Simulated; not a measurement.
**[Mn(bpy)2]2+ (C₂₀H₁₆MnN₄ (+2)) (sextet): single points with varied inputs**

Aim: run [Mn(bpy)2]2+ (C₂₀H₁₆MnN₄ (+2)) (sextet) under a spread of inputs, and see what each costs and gives.

Computed with an electronic-structure code, Gaussian basis. Level: the settings change from run to run.

1 further run of the same task is left out (it didn't finish).

## 1. The relaxed structure

The geometry comes from an earlier relaxation with r2SCAN-D4/def2-SVP; it is a stationary point, not always the lowest conformer.

41 atoms, charge 2, spin multiplicity 6.

Atoms are counted from 1 here; the program's logs count them from 0.

Bond lengths: Mn1–N2 2.104 Å, Mn1–N13 2.104 Å, Mn1–N22 2.105 Å, Mn1–N33 2.104 Å, N2–C3 1.346 Å, N2–C7 1.361 Å, C3–C4 1.392 Å, C3–H14 1.095 Å, C4–C5 1.397 Å, C4–H15 1.092 Å, C5–C6 1.396 Å, C5–H16 1.093 Å, C6–C7 1.399 Å, C6–H17 1.091 Å, C7–C8 1.483 Å, C8–C9 1.399 Å, C8–N13 1.361 Å, C9–C10 1.396 Å and more. Angles: N2–Mn1–N13 79.2°, N2–Mn1–N22 126.3°, N2–Mn1–N33 126.5°, N13–Mn1–N22 126.6°, N13–Mn1–N33 126.3°, N22–Mn1–N33 79.2°, Mn1–N2–C3 125.9°, Mn1–N2–C7 114.3°, C3–N2–C7 119.8°, N2–C3–C4 122.5°, N2–C3–H14 116.8°, C4–C3–H14 120.8°, C3–C4–C5 118.3°, C3–C4–H15 120.1°, C5–C4–H15 121.6°, C4–C5–C6 119.4°, C4–C5–H16 120.6°, C6–C5–H16 120.0° and more.

## 2. BLYP/cc-pVDZ

This run has density fitting with def2-universal-jkfit.

File in.yaml:

```yaml
crystal:
  periodic: [false, false, false]
  atoms:
    - {symbol: Mn, position_ang: [0.000719, 0.001760, -0.001011]}
    - {symbol: N, position_ang: [0.553590, 0.003960, 2.029550]}
    - {symbol: C, position_ang: [-0.291167, 0.006671, 3.077461]}
    - {symbol: C, position_ang: [0.154407, 0.010431, 4.396499]}
    - {symbol: C, position_ang: [1.531284, 0.011869, 4.630416]}
    - {symbol: C, position_ang: [2.410160, 0.008855, 3.545507]}
    - {symbol: C, position_ang: [1.897305, 0.004757, 2.243525]}
    - {symbol: C, position_ang: [2.752020, 0.000859, 1.031101]}
    - {symbol: C, position_ang: [4.150625, -0.002255, 1.076652]}
    - {symbol: C, position_ang: [4.877151, -0.006406, -0.115654]}
    - {symbol: C, position_ang: [4.194178, -0.007577, -1.333871]}
    - {symbol: C, position_ang: [2.802111, -0.004203, -1.310337]}
    - {symbol: N, position_ang: [2.098960, -0.000159, -0.162589]}
    - {symbol: H, position_ang: [-1.362091, 0.005670, 2.847530]}
    - {symbol: H, position_ang: [-0.565863, 0.012456, 5.217756]}
    - {symbol: H, position_ang: [1.922206, 0.015253, 5.651517]}
    - {symbol: H, position_ang: [3.486449, 0.009959, 3.722271]}
    - {symbol: H, position_ang: [4.678738, -0.001789, 2.030980]}
    - {symbol: H, position_ang: [5.970239, -0.008909, -0.090560]}
    - {symbol: H, position_ang: [4.725661, -0.010972, -2.288213]}
    - {symbol: H, position_ang: [2.225730, -0.004768, -2.241752]}
    - {symbol: N, position_ang: [-1.329269, 1.340615, -0.932450]}
    - {symbol: C, position_ang: [-1.262230, 2.683962, -0.880519]}
    - {symbol: C, position_ang: [-2.184038, 3.503722, -1.526046]}
    - {symbol: C, position_ang: [-3.213112, 2.899776, -2.251819]}
    - {symbol: C, position_ang: [-3.285353, 1.506536, -2.307665]}
    - {symbol: C, position_ang: [-2.326785, 0.739552, -1.636069]}
    - {symbol: C, position_ang: [-2.322711, -0.743806, -1.638286]}
    - {symbol: C, position_ang: [-3.277122, -1.514078, -2.312043]}
    - {symbol: C, position_ang: [-3.196755, -2.907057, -2.260876]}
    - {symbol: C, position_ang: [-2.163978, -3.507459, -1.537413]}
    - {symbol: C, position_ang: [-1.246769, -2.684524, -0.889389]}
    - {symbol: N, position_ang: [-1.321729, -1.341441, -0.936728]}
    - {symbol: H, position_ang: [-0.439195, 3.114530, -0.300046]}
    - {symbol: H, position_ang: [-2.092566, 4.590112, -1.458010]}
    - {symbol: H, position_ang: [-3.957487, 3.507792, -2.773093]}
    - {symbol: H, position_ang: [-4.086744, 1.029457, -2.873190]}
    - {symbol: H, position_ang: [-4.081582, -1.039788, -2.875545]}
    - {symbol: H, position_ang: [-3.937741, -3.517639, -2.783968]}
    - {symbol: H, position_ang: [-2.066202, -4.593521, -1.473010]}
    - {symbol: H, position_ang: [-0.421054, -3.112201, -0.310572]}
basis:
  gaussian: {orbitals: cc-pVDZ, fitting: {mean_field: def2-universal-jkfit}}
total_charge: 2
magnetization: {spin_polarized: true, initial_magnetization: 5}
hamiltonian: {xc: {name: BLYP}}
scf: {omitted_lower_state_checks: [starts]}
```

Run with:

```bash
dft run in.yaml --threads 2 --pin off --events-out ev --progress --plain --max-ram 22528MiB --backend cuda --devices 0, --max-vram 18GiB
```

The program printed:

```text
Functional definition: BLYP
  name "BLYP"
  cite "Becke, Phys. Rev. A 38, 3098 (1988) doi:10.1103/PhysRevA.38.3098"
  cite "Lee, Yang & Parr, Phys. Rev. B 37, 785 (1988) doi:10.1103/PhysRevB.37.785"
  parameter beta = 0.0042
  parameter a = 0.04918
  parameter b = 0.132
  parameter c = 0.2533
  parameter d = 0.349
  exchange = b88_x(beta = beta)
  correlation = lyp_c(a = a, b = b, c = c, d = d)
these checks for a lower state are left out or cut short: starts
2360 factors; integrals over basis functions are off by at most 2.2e-1 eV
mean field evaluation 1: about -58170.5705 eV, gradient 1.4e2 eV
mean field evaluation 2: about -57068.6779 eV, gradient 4.2e2 eV
mean field evaluation 4: about -58017.1298 eV, gradient 2.6e2 eV
mean field evaluation 8: about -58260.3325 eV, gradient 2.5e1 eV
mean field evaluation 16: about -58263.6960 eV, gradient 1.8e-5 eV
mean field -58263.69599171 eV, -2141.1513351436 hartree, gradient 1.8e-5 eV, S^2 8.759473; 0 other end points of the search recorded, 0 dependent functions left out
reference -58263.69669325 eV, -2141.1513609249 hartree; 96, 91 occupied and 363, 368 virtual orbitals, 2360 factors
Total energy: -58263.69669325 eV, -2141.1513609249 hartree
Checks for a lower state left out: starts
```

It took 6.5 s on 1 × H100 (card shared with other runs) with 2 threads of AMD EPYC 7R13, shared host.

⟨S²⟩ 8.759.

## 3. r2SCAN0/def2-mTZVP

Set apart from the defaults: density fitting with def2-universal-jkfit, D3(BJ) with three-body dispersion, the search for lower states set to off.

in.yaml: that of step 2 with these lines changed.

```diff
@@ -45,6 +45,7 @@
 basis:
-  gaussian: {orbitals: cc-pVDZ, fitting: {mean_field: def2-universal-jkfit}}
+  gaussian: {orbitals: def2-mTZVP, fitting: {mean_field: def2-universal-jkfit}}
 total_charge: 2
 magnetization: {spin_polarized: true, initial_magnetization: 5}
-hamiltonian: {xc: {name: BLYP}}
-scf: {omitted_lower_state_checks: [starts]}
+hamiltonian: {xc: {name: r2SCAN0}, dispersion: d3bjatm}
+scf: {lower_state_search: off}
+output: {forces: true}
```

Same command.

The program printed:

```text
Functional definition: r2SCAN0
  name "r2SCAN0"
  cite "Bursch, Neugebauer, Ehlert & Grimme, J. Chem. Phys. 156, 134105 (2022) doi:10.1063/5.0086040"
  cite "Furness, Kaplan, Ning, Perdew & Sun, J. Phys. Chem. Lett. 11, 8208 (2020) doi:10.1021/acs.jpclett.0c02405"
  cite "Furness, Kaplan, Ning, Perdew & Sun, J. Phys. Chem. Lett. 11, 9248 (2020) doi:10.1021/acs.jpclett.0c03077"
  parent r2scan
  parameter a = 0.25
  parameter k0 = 0.174
  parameter k1 = 0.065
  parameter a1 = 4.9479
  exchange = (1 - a)*r2scan_x(k0 = k0, k1 = k1, a1 = a1) + a*exact_x
  correlation = r2scan_c
these checks for a lower state are left out or cut short: stability, starts, cluster_reference, orbital_swaps, neighbouring_geometries, increment
2360 factors; integrals over basis functions are off by at most 3.9e-1 eV
mean field evaluation 1: about -58228.6718 eV, gradient 8.0e1 eV
mean field evaluation 2: about -58228.1191 eV, gradient 8.1e1 eV
mean field evaluation 4: about -58258.3960 eV, gradient 7.0e0 eV
mean field evaluation 8: about -58258.6729 eV, gradient 2.6e-1 eV
mean field evaluation 16: about -58258.6733 eV, gradient 4.6e-3 eV
mean field -58258.67331851 eV, -2140.9667553081 hartree, gradient 9.3e-6 eV, S^2 8.762779; 0 other end points of the search recorded, 0 dependent functions left out
the calculation of the forces begins
reference -58258.67334245 eV, -2140.9667561881 hartree; 96, 91 occupied and 441, 446 virtual orbitals, 2360 factors
Total energy: -58259.29669624 eV, -2140.9896640173 hartree
Atom 0 at     0.000719     0.001760    -0.001011 Å, force     0.000055     0.000259    -0.000164 eV/Å
Atom 1 at     0.553590     0.003960     2.029550 Å, force     0.220426     0.001678     0.607569 eV/Å
Atom 2 at    -0.291167     0.006671     3.077461 Å, force     0.223414    -0.000040     0.171154 eV/Å
Atom 3 at     0.154407     0.010431     4.396499 Å, force     0.127097     0.000916    -0.170288 eV/Å
Atom 4 at     1.531284     0.011869     4.630416 Å, force    -0.125185    -0.001676    -0.224359 eV/Å
Atom 5 at     2.410160     0.008855     3.545507 Å, force    -0.185449     0.000342    -0.127736 eV/Å
Atom 6 at     1.897305     0.004757     2.243525 Å, force    -0.237912     0.000938     0.468222 eV/Å
Atom 7 at     2.752020     0.000859     1.031101 Å, force     0.360754    -0.002066    -0.381399 eV/Å
Atom 8 at     4.150625    -0.002255     1.076652 Å, force    -0.182597    -0.000182    -0.131552 eV/Å
Atom 9 at     4.877151    -0.006406    -0.115654 Å, force    -0.253454    -0.000052    -0.042582 eV/Å
Atom 10 at     4.194178    -0.007577    -1.333871 Å, force    -0.117739     0.001515     0.176852 eV/Å
Atom 11 at     2.802111    -0.004203    -1.310337 Å, force     0.236348    -0.000528     0.152907 eV/Å
Atom 12 at     2.098960    -0.000159    -0.162589 Å, force     0.646436    -0.000667     0.003249 eV/Å
Atom 13 at    -1.362091     0.005670     2.847530 Å, force     0.520008     0.000563     0.100413 eV/Å
Atom 14 at    -0.565863     0.012456     5.217756 Å, force     0.341061    -0.000950    -0.383649 eV/Å
Atom 15 at     1.922206     0.015253     5.651517 Å, force    -0.180580    -0.001836    -0.470878 eV/Å
Atom 16 at     3.486449     0.009959     3.722271 Å, force    -0.503684    -0.000318    -0.063535 eV/Å
Atom 17 at     4.678738    -0.001789     2.030980 Å, force    -0.229005    -0.000113    -0.453103 eV/Å
Atom 18 at     5.970239    -0.008909    -0.090560 Å, force    -0.504163     0.001107    -0.011870 eV/Å
Atom 19 at     4.725661    -0.010972    -2.288213 Å, force    -0.246737     0.001898     0.450104 eV/Å
Atom 20 at     2.225730    -0.004768    -2.241752 Å, force     0.269247     0.000221     0.456112 eV/Å
Atom 21 at    -1.329269     1.340615    -0.932450 Å, force    -0.434737     0.369094    -0.303663 eV/Å
Atom 22 at    -1.262230     2.683962    -0.880519 Å, force    -0.229909     0.010674    -0.162335 eV/Å
Atom 23 at    -2.184038     3.503722    -1.526046 Å, force    -0.004197    -0.213165    -0.002843 eV/Å
Atom 24 at    -3.213112     2.899776    -2.251819 Å, force     0.189663    -0.110640     0.132111 eV/Å
Atom 25 at    -3.285353     1.506536    -2.307665 Å, force     0.183589     0.002829     0.129688 eV/Å
Atom 26 at    -2.326785     0.739552    -1.636069 Å, force    -0.062686     0.520774    -0.042498 eV/Å
Atom 27 at    -2.322711    -0.743806    -1.638286 Å, force    -0.059917    -0.520886    -0.044725 eV/Å
Atom 28 at    -3.277122    -1.514078    -2.312043 Å, force     0.183903    -0.002533     0.129618 eV/Å
Atom 29 at    -3.196755    -2.907057    -2.260876 Å, force     0.188738     0.111347     0.132889 eV/Å
Atom 30 at    -2.163978    -3.507459    -1.537413 Å, force    -0.005131     0.213129    -0.002740 eV/Å
Atom 31 at    -1.246769    -2.684524    -0.889389 Å, force    -0.230636    -0.011705    -0.161410 eV/Å
Atom 32 at    -1.321729    -1.341441    -0.936728 Å, force    -0.432114    -0.370836    -0.305814 eV/Å
Atom 33 at    -0.439195     3.114530    -0.300046 Å, force    -0.393860    -0.218121    -0.278304 eV/Å
Atom 34 at    -2.092566     4.590112    -1.458010 Å, force    -0.045917    -0.509922    -0.033712 eV/Å
Atom 35 at    -3.957487     3.507792    -2.773093 Å, force     0.343963    -0.280343     0.240455 eV/Å
Atom 36 at    -4.086744     1.029457    -2.873190 Å, force     0.365754     0.239106     0.258656 eV/Å
Atom 37 at    -4.081582    -1.039788    -2.875545 Å, force     0.367575    -0.237765     0.257063 eV/Å
Atom 38 at    -3.937741    -3.517639    -2.783968 Å, force     0.342131     0.281463     0.241465 eV/Å
Atom 39 at    -2.066202    -4.593521    -1.473010 Å, force    -0.048866     0.509736    -0.032215 eV/Å
Atom 40 at    -0.421054    -3.112201    -0.310572 Å, force    -0.395685     0.216754    -0.277154 eV/Å
Dipole moment:    -0.000081    -0.000117     0.000144 e Å
Checks for a lower state left out: stability, starts, cluster_reference, orbital_swaps, neighbouring_geometries, increment
```

It took 11 s on 1 × H100 (card shared with other runs) with 2 threads of AMD EPYC 7R13, shared host; peak host memory 1.4 GiB.

Largest force 0.646 eV/Å, ⟨S²⟩ 8.763.

(Part 1 of 2 ends here.)
